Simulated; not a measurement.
# NaGe+ (triplet): correlated methods under varied settings at distance Ge1–Na2 = 10.946 Å, part 2 of 2

Gaussian basis; the settings change from run to run. Earlier steps stand in the parts before.

## (6) CCSD on UHF/STO-3G

in.yaml reads:

```yaml
crystal:
  periodic: [false, false, false]
  atoms:
    - {symbol: Ge, position_ang: [0.000000, 0.000000, 0.000000]}
    - {symbol: Na, position_ang: [0.000000, 0.000000, 10.946000]}
basis:
  gaussian: {orbitals: STO-3G}
total_charge: 1
magnetization: {spin_polarized: true, initial_magnetization: 2}
correlation: {method: ccsd, electrons: outside_noble_gas, diis_vectors: 1}
output: {forces: true}
```

Launch:

```
> dft run in.yaml --threads 1 --pin off --events-out ev --progress --plain --max-ram 2393MiB
```

Output:

```text
Functional definition: HF
  name "HF"
  cite "Fock, Z. Phys. 61, 126 (1930) doi:10.1007/BF01340294"
  parent pbe
  exchange = exact_x
  correlation = 0
249 factors; integrals over basis functions are off by at most 4.7e-5 eV
mean field evaluation 1: about -60175.7079 eV, gradient 6.0e0 eV
mean field evaluation 2: about -60175.7080 eV, gradient 6.0e0 eV
mean field evaluation 4: about -60175.8316 eV, gradient 9.7e-2 eV
mean field evaluation 8: about -60175.8320 eV, gradient 5.7e-5 eV
mean field evaluation 16: about -60175.8320 eV, gradient 6.2e-3 eV
mean field evaluation 32: about -60175.8216 eV, gradient 9.2e-4 eV
mean field evaluation 64: about -60175.8216 eV, gradient 2.3e-6 eV
mean field evaluation 96: about -60175.8216 eV, gradient 5.9e-3 eV
mean field -60175.83200130 eV, -2211.4210374039 hartree, gradient 1.3e-6 eV, S^2 2.000002; 9 other end points of the search recorded, 0 dependent functions left out
determinant -60175.83200130 eV, -2211.4210374039 hartree, with singles and doubles -60176.18932234 eV, -2211.4341687098 hartree
determinant -60175.82156830 eV, -2211.4206539983 hartree, with singles and doubles -60176.17748735 eV, -2211.4337337819 hartree
determinant -60175.83200130 eV, -2211.4210374039 hartree, with singles and doubles -60176.18932691 eV, -2211.4341688779 hartree
determinant -60175.82156830 eV, -2211.4206539983 hartree, with singles and doubles -60176.17918914 eV, -2211.4337963215 hartree
19 core orbitals not correlated, not the lowest: weight in the atoms' cores, before any rotation towards them, 0.996 or more for the frozen orbitals, at most 0.004 for the correlated occupied ones
reference -60175.83200130 eV, -2211.4210374039 hartree; 3, 1 occupied and 5, 7 virtual orbitals, 249 factors
second order -0.19787228 eV of doubles, -0.00000000 eV of singles
cycle   1  -0.35732762 eV  change   -2.0e-6 eV  update   7.8e-7
cycle   2  -0.35732921 eV  change   -1.6e-6 eV  update   3.4e-7
cycle   3  -0.35732921 eV  change   -7.7e-9 eV  update   1.0e-8
cycle   4  -0.35732921 eV  change    3.9e-9 eV  update   6.6e-9
cycle   5  -0.35732921 eV  change  -9.4e-12 eV  update   2.4e-9
the calculation of the forces begins
Total energy: -60176.18933051 eV, -2211.4341690102 hartree
Atom 0 at     0.000000     0.000000     0.000000 Å, force     0.000000    -0.000000     0.001232 eV/Å
Atom 1 at     0.000000     0.000000    10.946000 Å, force    -0.000000     0.000000    -0.001232 eV/Å
Dipole moment:     0.000000    -0.000000     8.132505 e Å
```

It took 0.69 s on 1 thread of Arm Neoverse V1, shared host.

From the report: ⟨S²⟩ of the determinant 2.000 (pure triplet: 2.00); correlation -0.3573 eV; T1 0.000; largest double amplitude 0.14.

## (7) CCSD on ROHF/STO-3G

in.yaml reads:

```yaml
crystal:
  periodic: [false, false, false]
  atoms:
    - {symbol: Ge, position_ang: [0.000000, 0.000000, 0.000000]}
    - {symbol: Na, position_ang: [0.000000, 0.000000, 10.946000]}
basis:
  gaussian: {orbitals: STO-3G}
total_charge: 1
magnetization: {spin_polarized: false, initial_magnetization: 2}
correlation: {method: ccsd, electrons: outside_noble_gas}
accuracy: high
output: {forces: true}
```

Launched as before.

Output:

```text
Functional definition: HF
  name "HF"
  cite "Fock, Z. Phys. 61, 126 (1930) doi:10.1007/BF01340294"
  parent pbe
  exchange = exact_x
  correlation = 0
309 factors; integrals over basis functions are off by at most 4.7e-9 eV
mean field evaluation 1: about -60175.6990 eV, gradient 8.4e0 eV
mean field evaluation 2: about -60175.7099 eV, gradient 8.4e0 eV
mean field evaluation 4: about -60175.8317 eV, gradient 1.2e-1 eV
mean field evaluation 8: about -60175.8319 eV, gradient 8.7e-5 eV
mean field evaluation 16: about -60175.8318 eV, gradient 1.5e-1 eV
mean field evaluation 32: about -60175.8319 eV, gradient 2.4e-8 eV
mean field evaluation 64: about -60175.8307 eV, gradient 4.4e-2 eV
mean field evaluation 96: about -60175.8319 eV, gradient 4.8e-4 eV
mean field -60175.83190895 eV, -2211.4210340101 hartree, gradient 2.5e-9 eV, S^2 2.000000; 9 other end points of the search recorded, 0 dependent functions left out
mean field evaluation 128: about -60175.8320 eV, gradient 4.6e-3 eV
mean field evaluation 160: about -60175.8212 eV, gradient 2.4e-4 eV
determinant -60175.83190895 eV, -2211.4210340101 hartree, with singles and doubles -60176.18924040 eV, -2211.4341656987 hartree
determinant -60175.82139775 eV, -2211.4206477306 hartree, with singles and doubles -60176.17666725 eV, -2211.4337036439 hartree
determinant -60175.83190895 eV, -2211.4210340101 hartree, with singles and doubles -60176.18924504 eV, -2211.4341658691 hartree
determinant -60175.82139775 eV, -2211.4206477306 hartree, with singles and doubles -60176.17910725 eV, -2211.4337933121 hartree
19 core orbitals not correlated, not the lowest: weight in the atoms' cores, before any rotation towards them, 0.996 or more for the frozen orbitals, at most 0.004 for the correlated occupied ones
reference -60175.83190895 eV, -2211.4210340101 hartree; 3, 1 occupied and 5, 7 virtual orbitals, 309 factors
second order -0.19787887 eV of doubles, -0.00000000 eV of singles
cycle   1  -0.35733810 eV  change   -2.0e-6 eV  update   7.8e-7
cycle   2  -0.35733954 eV  change   -1.4e-6 eV  update   3.3e-7
cycle   3  -0.35733981 eV  change   -2.6e-7 eV  update   2.5e-8
cycle   4  -0.35733952 eV  change    2.9e-7 eV  update   5.2e-8
cycle   5  -0.35733955 eV  change   -2.6e-8 eV  update   9.9e-9
cycle   6  -0.35733957 eV  change   -2.0e-8 eV  update   4.3e-9
cycle   7  -0.35733957 eV  change   4.9e-10 eV  update  1.2e-10
cycle   8  -0.35733957 eV  change   3.8e-11 eV  update  8.6e-12
the calculation of the forces begins
Total energy: -60176.18924852 eV, -2211.4341659971 hartree
Atom 0 at     0.000000     0.000000     0.000000 Å, force     0.000000    -0.000000     0.001232 eV/Å
Atom 1 at     0.000000     0.000000    10.946000 Å, force    -0.000000     0.000000    -0.001232 eV/Å
Dipole moment:     0.000000    -0.000000     8.132507 e Å
```

Wall time 0.99 s (1 thread of Arm Neoverse V1, shared host).

From the report: correlation -0.3573 eV; T1 0.000; largest double amplitude 0.14.

## (8) CCSDT/aug-cc-pVDZ

in.yaml reads:

```yaml
crystal:
  periodic: [false, false, false]
  atoms:
    - {symbol: Ge, position_ang: [0.000000, 0.000000, 0.000000]}
    - {symbol: Na, position_ang: [0.000000, 0.000000, 10.946000]}
basis:
  gaussian: {orbitals: aug-cc-pVDZ}
total_charge: 1
magnetization: {spin_polarized: true, initial_magnetization: 2}
hamiltonian: {xc: {name: r2SCAN}}
correlation: {method: ccsdt, electrons: outside_noble_gas, diis_vectors: 2}
accuracy: high
scf: {lower_state_search: off}
```

The command is unchanged.

Output:

```text
Functional definition: r2SCAN
  name "r2SCAN"
  cite "Furness, Kaplan, Ning, Perdew & Sun, J. Phys. Chem. Lett. 11, 8208 (2020) doi:10.1021/acs.jpclett.0c02405"
  cite "Furness, Kaplan, Ning, Perdew & Sun, J. Phys. Chem. Lett. 11, 9248 (2020) doi:10.1021/acs.jpclett.0c03077"
  parent r2scan
  parameter k0 = 0.174
  parameter k1 = 0.065
  parameter a1 = 4.9479
  exchange = r2scan_x(k0 = k0, k1 = k1, a1 = a1)
  correlation = r2scan_c
these checks for a lower state are left out or cut short: stability, starts, cluster_reference, orbital_swaps, neighbouring_geometries, increment
1029 factors; integrals over basis functions are off by at most 4.7e-9 eV
mean field evaluation 1: about -60923.4602 eV, gradient 9.3e0 eV
mean field evaluation 2: about -60923.4611 eV, gradient 9.3e0 eV
mean field evaluation 4: about -60924.2783 eV, gradient 3.1e0 eV
mean field evaluation 8: about -60924.3997 eV, gradient 1.9e-1 eV
mean field evaluation 16: about -60924.4003 eV, gradient 2.3e-6 eV
mean field evaluation 32: about -60924.4003 eV, gradient 6.3e-8 eV
mean field -60924.40025175 eV, -2238.9304132101 hartree, gradient 7.1e-9 eV, S^2 2.004940; 0 other end points of the search recorded, 0 dependent functions left out
19 core orbitals not correlated: weight in the atoms' cores, before any rotation towards them, 0.999 or more for the frozen orbitals, at most 0.000 for the correlated occupied ones
reference -60870.62700284 eV, -2236.9542827615 hartree; 3, 1 occupied and 41, 43 virtual orbitals, 1029 factors
second order -1.14120935 eV of doubles, -0.04570089 eV of singles
cycle   1  -1.49167901 eV  change   -3.1e-1 eV  update   5.3e-2
cycle   2  -1.64400983 eV  change   -1.5e-1 eV  update   2.2e-2
cycle   3  -1.65731784 eV  change   -1.3e-2 eV  update   4.8e-3
cycle   4  -1.65765863 eV  change   -3.4e-4 eV  update   1.0e-3
cycle   5  -1.65685721 eV  change    8.0e-4 eV  update   3.7e-4
cycle   6  -1.65687748 eV  change   -2.0e-5 eV  update   8.9e-5
cycle   7  -1.65694517 eV  change   -6.8e-5 eV  update   3.7e-5
cycle   8  -1.65696830 eV  change   -2.3e-5 eV  update   1.5e-5
cycle   9  -1.65697592 eV  change   -7.6e-6 eV  update   6.5e-6
cycle  10  -1.65697810 eV  change   -2.2e-6 eV  update   3.4e-6
cycle  11  -1.65697930 eV  change   -1.2e-6 eV  update   1.8e-6
cycle  12  -1.65697910 eV  change    2.0e-7 eV  update   8.5e-7
cycle  13  -1.65697893 eV  change    1.7e-7 eV  update   5.1e-7
cycle  14  -1.65697877 eV  change    1.6e-7 eV  update   3.0e-7
cycle  15  -1.65697872 eV  change    5.5e-8 eV  update   2.0e-7
cycle  16  -1.65697867 eV  change    4.7e-8 eV  update   1.3e-7
cycle  17  -1.65697865 eV  change    1.4e-8 eV  update   8.9e-8
cycle  18  -1.65697864 eV  change    1.7e-8 eV  update   6.2e-8
cycle  19  -1.65697862 eV  change    1.9e-8 eV  update   4.0e-8
cycle  20  -1.65697861 eV  change    4.3e-9 eV  update   3.5e-8
cycle  21  -1.65697861 eV  change  -6.4e-10 eV  update   3.0e-8
cycle  22  -1.65697861 eV  change   9.6e-10 eV  update   2.4e-8
cycle  23  -1.65697862 eV  change   -6.7e-9 eV  update   1.6e-8
cycle  24  -1.65697862 eV  change  -8.2e-10 eV  update   1.6e-8
cycle  25  -1.65697862 eV  change   -1.6e-9 eV  update   1.6e-8
cycle  26  -1.65697862 eV  change   8.9e-10 eV  update   4.4e-8
cycle  27  -1.65697862 eV  change   4.9e-10 eV  update   5.0e-8
cycle  28  -1.65697862 eV  change   4.0e-10 eV  update   7.1e-8
cycle  29  -1.65697862 eV  change   3.6e-11 eV  update   1.5e-7
cycle  30  -1.65697862 eV  change   5.7e-11 eV  update   7.5e-8
cycle  31  -1.65697862 eV  change  -2.1e-11 eV  update   3.3e-9
cycle  32  -1.65697862 eV  change  -3.6e-12 eV  update   1.2e-8
cycle  33  -1.65697862 eV  change  -6.3e-12 eV  update   1.8e-8
cycle  34  -1.65697862 eV  change  -8.6e-12 eV  update   1.6e-8
cycle  35  -1.65697862 eV  change  -5.2e-12 eV  update   2.1e-9
cycle  36  -1.65697862 eV  change  -1.4e-12 eV  update   3.1e-9
cycle  37  -1.65697862 eV  change  -1.0e-12 eV  update   5.9e-9
cycle  38  -1.65697862 eV  change  -1.0e-12 eV  update   4.0e-9
cycle  39  -1.65697862 eV  change  -1.2e-12 eV  update  8.5e-10
cycle  40  -1.65697862 eV  change  -2.3e-13 eV  update   1.1e-9
cycle  41  -1.65697862 eV  change  -3.5e-13 eV  update   1.9e-9
cycle  42  -1.65697862 eV  change   5.3e-14 eV  update   1.9e-9
cycle  43  -1.65697862 eV  change  -1.2e-13 eV  update  6.3e-10
cycle  44  -1.65697862 eV  change  -4.8e-14 eV  update  4.2e-10
Total energy: -60872.28398146 eV, -2237.0151756027 hartree
Checks for a lower state left out: stability, starts, cluster_reference, orbital_swaps, neighbouring_geometries, increment
```

Wall time 36 s (1 thread of Arm Neoverse V1, shared host).

From the report: ⟨S²⟩ of the determinant 2.005 (pure triplet: 2.00); correlation -1.6570 eV; T1 0.015; largest double amplitude 0.07. The orbitals are Kohn-Sham ones, so correlation energy and T1 don't compare with those on Hartree-Fock orbitals.

## (9) All runs side by side

| level | correlated | functions | energy (eV) | time |
| --- | --- | --- | --- | --- |
| CCSD(T) on UHF/def2-mTZVP | outside noble gas | 50 | -60873.1593 | 3.6 s |
| BCCD on UHF/def2-SVP | outside noble gas | 47 | -60864.4862 | 2.9 s |
| MP2 on UHF/cc-pVDZ | valence | 45 | -60872.3872 | 0.45 s |
| BCCD(T) on ROHF/def2-SVPD | outside noble gas | 56 | -60864.5676 | 7.5 s |
| CCSD on UHF/STO-3G | outside noble gas | 27 | -60176.1893 | 0.69 s |
| CCSD on ROHF/STO-3G | outside noble gas | 27 | -60176.1892 | 0.99 s |
| CCSDT/aug-cc-pVDZ (on r2SCAN orbitals) | outside noble gas | 63 | -60872.2840 | 36 s |

## (10) Summary of results

The summary covers parts 1 to 2.

| quantity | value |
| --- | --- |
| runs | 7 |
| quickest | MP2 on UHF/cc-pVDZ, 0.45 s |
| slowest | CCSDT/aug-cc-pVDZ (on r2SCAN orbitals), 36 s |

What this shows: Total energies in different bases, with other cores or another treatment of relativity can't be set against each other. CCSDT/aug-cc-pVDZ (on r2SCAN orbitals) took 80 times as long as MP2 on UHF/cc-pVDZ; the jobs differ in more than the method.
